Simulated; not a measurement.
# LaGe2: what a guessed cell relaxes into

Where does this trial cell of LaGe2 go when cell and atoms are let free?

Program: an electronic-structure code. Level of theory: DFT PBE, scalar-relativistic, plane waves, PAW. These are calculated values, not measurements.

## Step 1: Starting point

The structure is cubic, space group Fd-3m (No. 227). Conventional cell: a = 8.181 Å, b = 8.181 Å, c = 8.181 Å, α = 90.00°, β = 90.00°, γ = 90.00°. La (site symmetry -43m) has 12 Ge at 3.39 Å and 4 La at 3.54 Å as nearest neighbours. Ge (site symmetry -3m) has 6 Ge at 2.89 Å as nearest neighbours.

As a file:

```cif
data_structure
_symmetry_space_group_name_H-M 'Fd-3m:1'
_symmetry_Int_Tables_number 227
_cell_length_a 8.1806
_cell_length_b 8.1806
_cell_length_c 8.1806
_cell_angle_alpha 90.000
_cell_angle_beta 90.000
_cell_angle_gamma 90.000
_cell_volume 547.47
loop_
_atom_site_label
_atom_site_type_symbol
_atom_site_symmetry_multiplicity
_atom_site_Wyckoff_symbol
_atom_site_fract_x
_atom_site_fract_y
_atom_site_fract_z
_atom_site_occupancy
La1 La 8 a 0.25000 0.25000 0.25000 1
Ge1 Ge 16 d 0.37500 0.87500 0.12500 1
```

A structure generator made this guess: species swapped into a database cell of HoNi2 (Fd-3m, No. 227), with La on the Ho sites and Ge on the Ni sites. Lengths come from tabulated atomic sizes and are only a guess.

## Step 2: A first look at the guess

input.yaml reads:

```yaml
crystal:
  lattice:
    - [0.0, 4.09030932, 4.09030932]
    - [4.09030932, 0.0, 4.09030932]
    - [4.09030932, 4.09030932, 0.0]
  atoms:
    - { symbol: La, position: [0.75, 0.75, 0.75] }
    - { symbol: La, position: [0.5, 0.5, 0.5] }
    - { symbol: Ge, position: [0.125, 0.125, 0.625] }
    - { symbol: Ge, position: [0.125, 0.625, 0.125] }
    - { symbol: Ge, position: [0.125, 0.125, 0.125] }
    - { symbol: Ge, position: [0.625, 0.125, 0.125] }
basis:
  ecutwfc: 420
kpoints:
  mp_grid: { grid: [4, 4, 4] }
hamiltonian:
  xc: pbe
scf:
  occupations: { method: gaussian, width: 0.1 }
  lower_state_search: "off"
output:
  forces: true
  stress: true
  eigenvalues: true
```

Started as:

```sh
$ dft run input.yaml --threads 1 --pin off --max-ram 2560MiB --backend cpu --events-out ev --progress --plain --runs-dir out
```

What it wrote (excerpt; [...] marks lines left out):

```text
Warning: RAYON_NUM_THREADS=1 ignored (pool sized by the plan → 1); use --threads N
[...]
Pseudopotentials: kind: paw
Pseudopotential: La, paw, valence charge 11, recommended cutoff 420 eV (normal), La.paw
Pseudopotential: Ge, paw, valence charge 14, recommended cutoff 420 eV (normal), Ge.paw
Functional definition: PBE
[...]
Crystal: 6 atoms, lattice volume = 136.867 Å³
Basis set: ecut = 420 eV, 2685 PW (Γ), exchange–correlation on 80×80×80 points (8 copies of the dense FFT grid, shifted against one another)
Bands: 47, of which v1, the nominal top of the filled ones, is band 39 counted from 1 (38 counted from 0)
Symmetry: 48 space group operations
Space group: Fd-3m (ITA 227), of the structure as read, at distance tolerance 5.2e-5 Å
k-points: 8 of 64
[...]
SCF iter   1: F=—  HF=-29682.844507 eV  |F-HF|=—  |Δ(HF+E_count)|=         —  Δρ=1.64e-3  dr2=4.06e-3  ethr=1.77e-3  ⟨swp⟩=5.9  Hψ=1339  notcnv=0
[...]
SCF iter   6: F=-29682.840872 eV  HF=-29682.840872 eV  |F-HF|=3.02e-8  |Δ(HF+E_count)|=   1.31e-7  Δρ=6.33e-6  dr2=5.08e-8  ethr=1.28e-10  ⟨swp⟩=10.6  Hψ=2164  notcnv=0
[...]
SCF converged after 6 iterations
Free energy (F): -29682.840872 eV
[...]
E sigma→0 (E₀):  -29682.823676 eV
Entropy (-TS):   -0.034391 eV (-5.732 meV/atom)
Fermi energy:    12.226138 eV
[...]
--- Forces (eV/Å), atoms counted from 1 ---
  atom   1  La    -0.00000000    -0.00000000     0.00000000
  atom   2  La    -0.00000000    -0.00000000     0.00000000
  atom   3  Ge     0.00000000    -0.00000000    -0.00000000
  atom   4  Ge     0.00000000    -0.00000000     0.00000000
  atom   5  Ge     0.00000000    -0.00000000     0.00000000
  atom   6  Ge     0.00000000     0.00000000    -0.00000000
[...]
--- Stress (GPa, compression-positive) ---
       -0.557702      -0.000000      -0.000000
        0.000000      -0.557702      -0.000000
        0.000000      -0.000000      -0.557702
  P = ⅓ Tr σ = -0.5577 GPa (-5.577 kbar)
--- Band table (eV; the first three rows and the last of 8) ---
[...]
```

Wall time 3.7 s (1 thread of Intel Xeon Platinum 8259CL at 2.50GHz (Skylake/Cascade Lake), shared host); peak memory 0.47 GiB.

From the probe: pressure -0.6 GPa, largest force 0.00 eV/Å, gap on this mesh none (metal). The coarse relaxation is skipped.

## Step 3: Final relaxation

Changes to input.yaml since step 2:

```diff
@@ -15,3 +15,3 @@
 kpoints:
-  mp_grid: { grid: [4, 4, 4] }
+  mp_grid: { grid: [8, 8, 8] }
 hamiltonian:
@@ -20,3 +20,2 @@
   occupations: { method: gaussian, width: 0.1 }
-  lower_state_search: "off"
 output:
@@ -25 +24,6 @@
   eigenvalues: true
+relax:
+  adjacent_minimum: "off"
+  f_tol: 0.01
+  max_steps: 80
+  cell: { stress_tol: 0.05 }
```

Started as:

```sh
$ dft run input.yaml --threads 1 --pin off --max-ram 2560MiB --backend cpu --events-out ev --progress --plain --runs-dir out
```

What it wrote:

```text
Warning: RAYON_NUM_THREADS=1 ignored (pool sized by the plan → 1); use --threads N
Engine: dft, x86_64-unknown-linux-gnu
[... 4 set-up lines as earlier in the session ...]
  parameter kappa = 0.804
  parameter beta = 0.06672455060314922
  exchange = pbe_x(kappa = kappa, mu = beta*pi^2/3)
  correlation = pbe_c(beta = beta)
Crystal: 6 atoms, lattice volume = 136.867 Å³
Basis set: ecut = 420 eV, 2685 PW (Γ), exchange–correlation on 80×80×80 points (8 copies of the dense FFT grid, shifted against one another)
Bands: 47, of which v1, the nominal top of the filled ones, is band 39 counted from 1 (38 counted from 0)
[... 2 set-up lines as earlier in the session ...]
k-points: 29 of 512
Non-local potential: La, projectors of the file, l = 0: 3, l = 1: 2, l = 2: 2, l = 3: 3
Non-local potential: Ge, projectors of the file, l = 0: 2, l = 1: 2, l = 2: 3, l = 3: 1
PAW form: soft (Blöchl's): semilocal exchange-correlation on the pseudo side does not see the compensation charge
PAW one-centre angular grid: La, 590 points (default); XC on 64 Gauss nodes
PAW one-centre angular grid: Ge, 590 points (default); XC on 64 Gauss nodes
Initial density: superposition of atomic densities (neutral atoms: chi_scale 0, normalization atom), corrected by the library's trained network
Initial wavefunctions: pseudopotential atomic-orbital guess
Functional: x = pbe(κ = 0.804, μ = 0.2195149727645171), c = pbe(β = 0.06672455060314922)
SCF iter   1: F=—  HF=-29682.981489 eV  |F-HF|=—  |Δ(HF+E_count)|=         —  Δρ=1.73e-3  dr2=6.27e-3  ethr=1.77e-3  ⟨swp⟩=5.7  Hψ=4957  notcnv=0
preconditioner: auto → Kerker (q_TF=auto, 2.484 Å⁻¹)  [metal: Δε(μ)=0.005 eV  Ē_g=18.463 eV  σ=0.100 eV  W_gap=0.03  n_scr=26 (ndim 8)  ℏωp=27.3 eV  f_vac=0.000  D(μ)=3.97/eV (n_scr^D=26)]
SCF iter   2: F=—  HF=-29682.976955 eV  |F-HF|=—  |Δ(HF+E_count)|=   4.53e-3  Δρ=1.10e-3  dr2=1.68e-3  ethr=8.03e-6  ⟨swp⟩=2.1  Hψ=2715  notcnv=0
SCF iter   3: F=—  HF=-29682.977007 eV  |F-HF|=—  |Δ(HF+E_count)|=   5.15e-5  Δρ=3.73e-4  dr2=2.06e-4  ethr=2.15e-6  ⟨swp⟩=2.0  Hψ=2381  notcnv=0
SCF iter   4: F=—  HF=-29682.976917 eV  |F-HF|=—  |Δ(HF+E_count)|=   8.97e-5  Δρ=1.12e-4  dr2=1.92e-5  ethr=2.65e-7  ⟨swp⟩=2.0  Hψ=2403  notcnv=0
SCF iter   5: F=—  HF=-29682.976946 eV  |F-HF|=—  |Δ(HF+E_count)|=   2.92e-5  Δρ=4.34e-5  dr2=1.96e-6  ethr=2.46e-8  ⟨swp⟩=2.0  Hψ=2410  notcnv=0
SCF iter   6: F=—  HF=-29682.976946 eV  |F-HF|=—  |Δ(HF+E_count)|=   1.94e-7  Δρ=1.03e-5  dr2=2.55e-7  ethr=2.52e-9  ⟨swp⟩=2.0  Hψ=2392  notcnv=0
SCF iter   7: F=-29682.976946 eV  HF=-29682.976946 eV  |F-HF|=1.54e-8  |Δ(HF+E_count)|=   4.55e-9  Δρ=4.28e-6  dr2=1.91e-8  ethr=1.28e-10  ⟨swp⟩=11.4  Hψ=6384  notcnv=0
SCF 1 converged in 7 iterations: F = -29682.976946 eV  dr2 = 1.91e-8
relax step   1: F+E_penalty+E_count = -29682.97694614 eV  Δ(F+E_penalty+E_count) = +0.000e0 eV  max|allowed force component| = 3.084e-18 eV/Å  Δτ_max = 0.0000 Å  P = -0.153 GPa  Ω = 136.867 Å³  (7 SCF iters, dr2 threshold 1.00e-7 eV, accepted)
Crystal: 6 atoms, lattice volume = 136.398 Å³
Initial density: handed on by an earlier stage of this run
Initial wavefunctions: those handed on with the density
iter 1 solved again at ethr=4.32e-7 eV; its pass at ethr=3.10e-3 eV (dr2=3.37e-4 eV) is discarded
SCF iter   1: F=—  HF=-29682.977194 eV  |F-HF|=—  |Δ(HF+E_count)|=         —  Δρ=2.57e-4  dr2=3.73e-4  ethr=4.32e-7  ⟨swp⟩=2.1  Hψ=7007  notcnv=0
preconditioner: auto → Kerker (q_TF=auto, 2.486 Å⁻¹)  [metal: Δε(μ)=0.005 eV  Ē_g=18.420 eV  σ=0.100 eV  W_gap=0.03  n_scr=26 (ndim 8)  ℏωp=27.4 eV  f_vac=0.000  D(μ)=4.02/eV (n_scr^D=26)]
SCF iter   2: F=—  HF=-29682.977134 eV  |F-HF|=—  |Δ(HF+E_count)|=   6.01e-5  Δρ=1.30e-4  dr2=8.10e-5  ethr=4.32e-7  ⟨swp⟩=2.0  Hψ=1528  notcnv=0
SCF iter   3: F=—  HF=-29682.977152 eV  |F-HF|=—  |Δ(HF+E_count)|=   1.85e-5  Δρ=4.20e-5  dr2=5.88e-6  ethr=1.04e-7  ⟨swp⟩=2.0  Hψ=1564  notcnv=0
SCF iter   4: F=—  HF=-29682.977148 eV  |F-HF|=—  |Δ(HF+E_count)|=   4.79e-6  Δρ=1.14e-5  dr2=2.78e-7  ethr=7.54e-9  ⟨swp⟩=2.0  Hψ=2450  notcnv=0
SCF iter   5: F=-29682.977147 eV  HF=-29682.977148 eV  |F-HF|=2.12e-8  |Δ(HF+E_count)|=   6.75e-8  Δρ=6.41e-6  dr2=5.48e-8  ethr=7.49e-11  ⟨swp⟩=7.5  Hψ=6517  notcnv=0
SCF 2 converged in 5 iterations: F = -29682.977147 eV  dr2 = 5.48e-8
relax step   2: F+E_penalty+E_count = -29682.97714748 eV  Δ(F+E_penalty+E_count) = -2.013e-4 eV  max|allowed force component| = 1.070e-17 eV/Å  Δτ_max = 0.0000 Å  P = +0.059 GPa  Ω = 136.398 Å³  energy of the carried Pulay correction = +6.267e-5 eV  (5 SCF iters, dr2 threshold 5.84e-8 eV, accepted)
Crystal: 6 atoms, lattice volume = 136.528 Å³
iter 1 solved again at ethr=3.24e-8 eV; its pass at ethr=3.10e-3 eV (dr2=2.53e-5 eV) is discarded
SCF iter   1: F=—  HF=-29682.977127 eV  |F-HF|=—  |Δ(HF+E_count)|=         —  Δρ=7.16e-5  dr2=2.79e-5  ethr=3.24e-8  ⟨swp⟩=2.0  Hψ=6915  notcnv=0
preconditioner: auto → Kerker (q_TF=auto, 2.485 Å⁻¹)  [metal: Δε(μ)=0.005 eV  Ē_g=18.429 eV  σ=0.100 eV  W_gap=0.03  n_scr=26 (ndim 8)  ℏωp=27.3 eV  f_vac=0.000  D(μ)=4.01/eV (n_scr^D=26)]
SCF iter   2: F=—  HF=-29682.977159 eV  |F-HF|=—  |Δ(HF+E_count)|=   3.28e-5  Δρ=3.64e-5  dr2=6.07e-6  ethr=3.24e-8  ⟨swp⟩=2.0  Hψ=1525  notcnv=0
SCF iter   3: F=—  HF=-29682.977154 eV  |F-HF|=—  |Δ(HF+E_count)|=   5.52e-6  Δρ=1.06e-5  dr2=3.61e-7  ethr=7.79e-9  ⟨swp⟩=2.0  Hψ=1566  notcnv=0
SCF iter   4: F=—  HF=-29682.977154 eV  |F-HF|=—  |Δ(HF+E_count)|=   1.14e-7  Δρ=2.56e-6  dr2=1.35e-8  ethr=4.63e-10  ⟨swp⟩=2.0  Hψ=2450  notcnv=0
SCF iter   5: F=-29682.977154 eV  HF=-29682.977154 eV  |F-HF|=1.34e-9  |Δ(HF+E_count)|=   3.70e-9  Δρ=1.60e-6  dr2=3.32e-9  ethr=1.10e-11  ⟨swp⟩=5.1  Hψ=5172  notcnv=0
SCF 3 converged in 5 iterations: F = -29682.977154 eV  dr2 = 3.32e-9
relax step   3: F+E_penalty+E_count = -29682.97715375 eV  Δ(F+E_penalty+E_count) = -6.269e-6 eV  max|allowed force component| = 1.012e-17 eV/Å  Δτ_max = 0.0000 Å  P = -0.000 GPa  Ω = 136.528 Å³  energy of the carried Pulay correction = +4.532e-5 eV  (5 SCF iters, dr2 threshold 8.58e-9 eV, accepted)
Initial wavefunctions: pseudopotential atomic-orbital guess (no wavefunctions were taken with the density)
iter 1 solved again at ethr=9.54e-8 eV; its pass at ethr=3.10e-3 eV (dr2=7.44e-5 eV) is discarded
SCF iter   1: F=—  HF=-29682.977085 eV  |F-HF|=—  |Δ(HF+E_count)|=         —  Δρ=1.67e-6  dr2=3.08e-9  ethr=9.54e-8  ⟨swp⟩=5.9  Hψ=9593  notcnv=1
eigensolver tolerance schedule: the retry pair's looser diagonalisation over-reported the residual by 24147.79 of it (diagonalisation noise at 2.90 of the residual, at the tolerance the schedule requests for it); recorded, not acted on — ethr = c·dr2/N_el stays at c = 1.0e-1
preconditioner: auto → Kerker (q_TF=auto, 2.485 Å⁻¹)  [metal: Δε(μ)=0.005 eV  Ē_g=18.427 eV  σ=0.100 eV  W_gap=0.03  n_scr=26 (ndim 8)  ℏωp=27.3 eV  f_vac=0.000  D(μ)=4.01/eV (n_scr^D=26)]
SCF iter   2: F=—  HF=-29682.977120 eV  |F-HF|=—  |Δ(HF+E_count)|=   3.45e-5  Δρ=1.02e-6  dr2=1.42e-9  ethr=3.95e-12  ⟨swp⟩=3.2  Hψ=3579  notcnv=0
SCF iter   3: F=—  HF=-29682.977120 eV  |F-HF|=—  |Δ(HF+E_count)|=  4.37e-10  Δρ=4.74e-7  dr2=3.42e-10  ethr=1.82e-12  ⟨swp⟩=2.0  Hψ=1662  notcnv=0
SCF iter   4: F=-29682.977120 eV  HF=-29682.977120 eV  |F-HF|=1.46e-11  |Δ(HF+E_count)|=  5.09e-11  Δρ=9.72e-8  dr2=2.13e-11  ethr=1.00e-12  ⟨swp⟩=6.2  Hψ=5693  notcnv=0
SCF 4 converged in 4 iterations: F = -29682.977120 eV  dr2 = 2.13e-11
relax step   4: F+E_penalty+E_count = -29682.97711961 eV  Δ(F+E_penalty+E_count) = +3.415e-5 eV  max|allowed force component| = 5.746e-18 eV/Å  Δτ_max = 0.0000 Å  P = -0.000 GPa  Ω = 136.528 Å³  stress off target by 2.47e-4 GPa  SCF on the basis re-selected at this cell (its energy is not comparable with the rows above)  (4 SCF iters)
basis re-selected at this cell: Δ(F+E_penalty+E_count) = +3.415e-5 eV, ΔP = -0.000 GPa vs the last step (what re-selecting the basis moved, of the pressure what is left beyond the Pulay correction that the steps carried, after the strain that the cell walked since its last selection, with what the two solves' SCF thresholds leave and, on support functions, any second-order correction that the steps lacked; it is no measure of the basis error at this ecutwfc). This SCF's stress stands 2.47e-4 GPa from its target on what of the cell is left free (relax.cell.stress_tol is 5.00e-2 GPa) and its largest allowed force component is 5.75e-18 eV/Å (relax.f_tol is 1.00e-2 eV/Å): within both
SCF converged after 4 iterations
Free energy (F): -29682.977120 eV
Harris-Foulkes:  -29682.977120 eV  (|F-HF|=1.46e-11)
Internal energy: -29682.957080 eV  (E = F + TS)
E sigma→0 (E₀):  -29682.967100 eV
Entropy (-TS):   -0.020040 eV (-3.340 meV/atom)
Fermi energy:    12.549308 eV
--- Per-component energies (eV) ---
  E_band       = -434.345976
  E_kinetic    = 829.484552
  E_local      = -9902.230013  (includes V_loc(G=0)·N_el)
  E_nonlocal   = 1858.974379
  E_hartree    = 4350.240431
  E_xc         = -582.628183
  E_vxc        = -555.741129  (∫ρ·V_xc dr)
  E_paw        = -18905.700411  (= ΣΔE_a)
  E_vpaw       = -1365.315782  (= ΣTr[D̂ρ^β])
  E_aug_tail   = 0.001265  (compensation charges beyond the density's cutoff)
  E_ewald      = -7331.099101
  E_smearing   = -0.020040  (= −TS)
  E_closure    = -0.000000  (closes the sum)
  Σ components = -29682.977120   (vs F -29682.977120, Δ=0.00e0)
--- Forces (eV/Å), atoms counted from 1 ---
  atom   1  La     0.00000000    -0.00000000    -0.00000000
  atom   2  La     0.00000000     0.00000000     0.00000000
  atom   3  Ge     0.00000000    -0.00000000     0.00000000
  atom   4  Ge     0.00000000    -0.00000000     0.00000000
  atom   5  Ge     0.00000000     0.00000000    -0.00000000
  atom   6  Ge     0.00000000    -0.00000000     0.00000000
  max |Σ_I F_I| component: 4.63e-18 eV/Å
--- Stress (GPa, compression-positive) ---
       -0.000247       0.000000       0.000000
        0.000000      -0.000247      -0.000000
        0.000000       0.000000      -0.000247
  P = ⅓ Tr σ = -0.0002 GPa (-0.002 kbar)
--- Band table (eV; the first three rows and the last of 29) ---
  k-point 0: bands = ["-20.5441", "-20.2919", "-12.1167", "-12.0619", "-12.0619", "-12.0619", "-12.0479", "-12.0479", "-11.9707", "-11.9707", "-11.9707", "-11.9511", "-11.9511", "-11.9511", "-11.9363", "-11.9363", "-11.9363", "-11.9207", "-11.9207", "-11.8904", "-11.8904", "-11.8904", "-4.5213", "-4.5213", "-4.5213", "-3.9761", "-3.9761", "-3.9761", "0.8357", "5.8179", "5.8179", "5.8179", "7.1029", "9.0300", "9.0300", "9.0584", "9.0584", "9.0584", "13.3537", "13.8894", "13.8894", "13.8894", "13.9163", "13.9163", "13.9163", "14.4564", "14.4564"]
  k-point 1: bands = ["-20.5370", "-20.2992", "-12.1133", "-12.0607", "-12.0592", "-12.0592", "-12.0453", "-12.0453", "-11.9751", "-11.9709", "-11.9709", "-11.9507", "-11.9500", "-11.9500", "-11.9385", "-11.9385", "-11.9363", "-11.9214", "-11.9214", "-11.8938", "-11.8938", "-11.8904", "-4.5381", "-4.5381", "-4.5374", "-3.9789", "-3.9591", "-3.9591", "0.9574", "5.2288", "5.7387", "5.7387", "7.6793", "9.0637", "9.1154", "9.1154", "9.2923", "9.2923", "13.5448", "13.6119", "13.6119", "13.8773", "13.9358", "14.0310", "14.0310", "14.4351", "14.4351"]
  k-point 2: bands = ["-20.5178", "-20.3188", "-12.1047", "-12.0563", "-12.0552", "-12.0552", "-12.0346", "-12.0346", "-11.9878", "-11.9722", "-11.9722", "-11.9496", "-11.9490", "-11.9490", "-11.9429", "-11.9429", "-11.9364", "-11.9228", "-11.9228", "-11.9026", "-11.9026", "-11.8904", "-4.5834", "-4.5748", "-4.5748", "-3.9732", "-3.9216", "-3.9216", "1.2835", "4.3595", "5.5778", "5.5778", "8.0527", "9.2769", "9.2769", "9.7858", "9.9638", "9.9638", "13.1396", "13.1396", "13.4241", "13.8304", "13.9862", "14.0294", "14.0294", "14.3558", "14.3558"]
  k-point 28: bands = ["-20.4189", "-20.4189", "-12.0599", "-12.0599", "-12.0423", "-12.0423", "-12.0056", "-12.0056", "-12.0014", "-12.0014", "-11.9715", "-11.9715", "-11.9580", "-11.9580", "-11.9390", "-11.9390", "-11.9284", "-11.9284", "-11.9238", "-11.9238", "-11.9110", "-11.9110", "-4.7489", "-4.7489", "-4.2729", "-4.2729", "-3.7868", "-3.7868", "2.5636", "2.5636", "5.3117", "5.3117", "9.6391", "9.6391", "9.9658", "9.9658", "11.7544", "11.7544", "12.3663", "12.3663", "12.9005", "12.9005", "13.4741", "13.4741", "13.9963", "13.9963", "14.1137"]
--- Relaxed structure (3 steps of the walk, 3 accepted, 1 SCFs on fresh bases) ---
  F+E_penalty+E_count = -29682.97711961 eV   max|allowed force component| = 5.746e-18 eV/Å   (the final SCF, on the basis selected at the relaxed cell)
  cell:  # Å, volume = 136.5277 Å³
    - [4.09222066391927e-34, 4.086927692641633, 4.086927692641633]
    - [4.086927692641633, 6.369215041119487e-35, 4.086927692641633]
    - [4.086927692641633, 4.086927692641633, 1.6719189482938653e-34]
  atoms:
    - { symbol: La, position: [0.7500000000000001, 0.7500000000000001, 0.7500000000000001] }
    - { symbol: La, position: [0.5, 0.5, 0.5] }
    - { symbol: Ge, position: [0.125, 0.125, 0.625] }
    - { symbol: Ge, position: [0.125, 0.625, 0.125] }
    - { symbol: Ge, position: [0.125, 0.125, 0.125] }
    - { symbol: Ge, position: [0.625, 0.125, 0.125] }
```

It took 43 s on 1 thread of Intel Xeon Platinum 8259CL at 2.50GHz (Skylake/Cascade Lake), shared host; peak memory 0.56 GiB.

Step by step:

| step | energy from step 1 (eV/cell) | largest force component (eV/Å) | pressure (GPa) | volume (Å³) |
| --- | --- | --- | --- | --- |
| 1 | 0.0000 | 0.0000 | -0.15 | 136.87 |
| 2 | -0.0002 | 0.0000 | 0.06 | 136.40 |
| 3 | -0.0002 | 0.0000 | 0.00 | 136.53 |
| 4 | -0.0002 | 0.0000 | 0.00 | 136.53 |

Step 1 is the start. Step 4 repeats the geometry before it on a plane-wave basis chosen anew for that cell, so its energy need not be comparable with the rows above.

Lengths and angles in the start's conventional setting:

|  | before | after | change |
| --- | --- | --- | --- |
| a (Å) | 8.181 | 8.174 | -0.1 % |
| b (Å) | 8.181 | 8.174 | -0.1 % |
| c (Å) | 8.181 | 8.174 | -0.1 % |
| volume (Å³/atom) | 22.81 | 22.75 | -0.2 % |
| shortest distance (Å) | 2.892 | 2.890 | -0.1 % |
| space group (0.01 Å) | Fd-3m | Fd-3m | same |

The run keeps the 48 symmetry operations of the start, so it could not have lowered the symmetry.

## Step 4: Changing settings: mp_grid.grid [4, 4, 4], occupations.method cold, occupations.width 0.005

input.yaml reads:

```yaml
crystal:
  lattice:
    - [0.0, 4.0869276926, 4.0869276926]
    - [4.0869276926, 0.0, 4.0869276926]
    - [4.0869276926, 4.0869276926, 0.0]
  atoms:
    - { symbol: La, position: [0.75, 0.75, 0.75] }
    - { symbol: La, position: [0.5, 0.5, 0.5] }
    - { symbol: Ge, position: [0.125, 0.125, 0.625] }
    - { symbol: Ge, position: [0.125, 0.625, 0.125] }
    - { symbol: Ge, position: [0.125, 0.125, 0.125] }
    - { symbol: Ge, position: [0.625, 0.125, 0.125] }
basis:
  ecutwfc: 420
kpoints:
  mp_grid: { grid: [4, 4, 4] }
hamiltonian:
  xc: pbe
scf:
  occupations: { method: cold, width: 0.005 }
output:
  forces: true
  eigenvalues: true
  stress: true
```

Started as:

```sh
$ dft run input.yaml --threads 1 --pin off --max-ram 2560MiB --backend cpu --events-out ev --progress --plain --runs-dir out
```

What it wrote (excerpt; [...] marks lines left out):

```text
Warning: RAYON_NUM_THREADS=1 ignored (pool sized by the plan → 1); use --threads N
[...]
[... 4 set-up lines as earlier in the session ...]
[...]
Crystal: 6 atoms, lattice volume = 136.528 Å³
Basis set: ecut = 420 eV, 2685 PW (Γ), exchange–correlation on 80×80×80 points (8 copies of the dense FFT grid, shifted against one another)
Bands: 47, of which v1, the nominal top of the filled ones, is band 39 counted from 1 (38 counted from 0)
[... 1 set-up line as earlier in the session ...]
Space group: Fd-3m (ITA 227), of the structure as read, at distance tolerance 5.1e-5 Å
k-points: 8 of 64
[...]
SCF iter   1: F=—  HF=-29682.820246 eV  |F-HF|=—  |Δ(HF+E_count)|=         —  Δρ=1.54e-3  dr2=2.13e-3  ethr=1.77e-3  ⟨swp⟩=6.8  Hψ=1409  notcnv=0
[...]
SCF converged after 7 iterations
Stability not checked: this state was not tested for a lower state beside it, because cold or Methfessel-Paxton smearing, or corrected tetrahedra, fill the levels in a way that the test cannot read (fill_not_monotonic; see scf.lower_state_search)
Free energy (F): -29682.816701 eV
[...]
E sigma→0 (E₀):  -29682.816500 eV
Entropy (-TS):   -0.000604 eV (-0.101 meV/atom)
Fermi energy:    12.273739 eV
[...]
--- Forces (eV/Å), atoms counted from 1 ---
  atom   1  La     0.00000000     0.00000000    -0.00000000
  atom   2  La     0.00000000     0.00000000     0.00000000
  atom   3  Ge     0.00000000    -0.00000000     0.00000000
  atom   4  Ge     0.00000000    -0.00000000    -0.00000000
  atom   5  Ge     0.00000000    -0.00000000     0.00000000
  atom   6  Ge     0.00000000    -0.00000000    -0.00000000
[...]
--- Stress (GPa, compression-positive) ---
       -0.455413      -0.000000       0.000000
       -0.000000      -0.455413       0.000000
       -0.000000      -0.000000      -0.455413
  P = ⅓ Tr σ = -0.4554 GPa (-4.554 kbar)
--- Band table (eV; the first three rows and the last of 8) ---
[...]
```

Wall time 3.8 s (1 thread of Intel Xeon Platinum 8259CL at 2.50GHz (Skylake/Cascade Lake), shared host); peak memory 0.46 GiB.

| run | ending | energy change | pressure (GPa) | gap (eV) | force (eV/Å) | cycles | time |
| --- | --- | --- | --- | --- | --- | --- | --- |
| step 3 | converged | 0 | 0.0 | 0.00 | 0.00 | - | 43 s |
| variant | converged | +25.1 meV/atom (σ→0) | -0.5 | 0.00 | 0.00 | 7 | 3.8 s |

Changing the k-point mesh and smearing moves the energy by +25.1 meV/atom (σ→0 values), and the pressure goes from 0.0 to -0.5 GPa. More than one kind of setting changed, and this run alone doesn't tell their shares apart. These settings are too coarse to quote as the system's properties.

(Continued in part 2 of 2.)
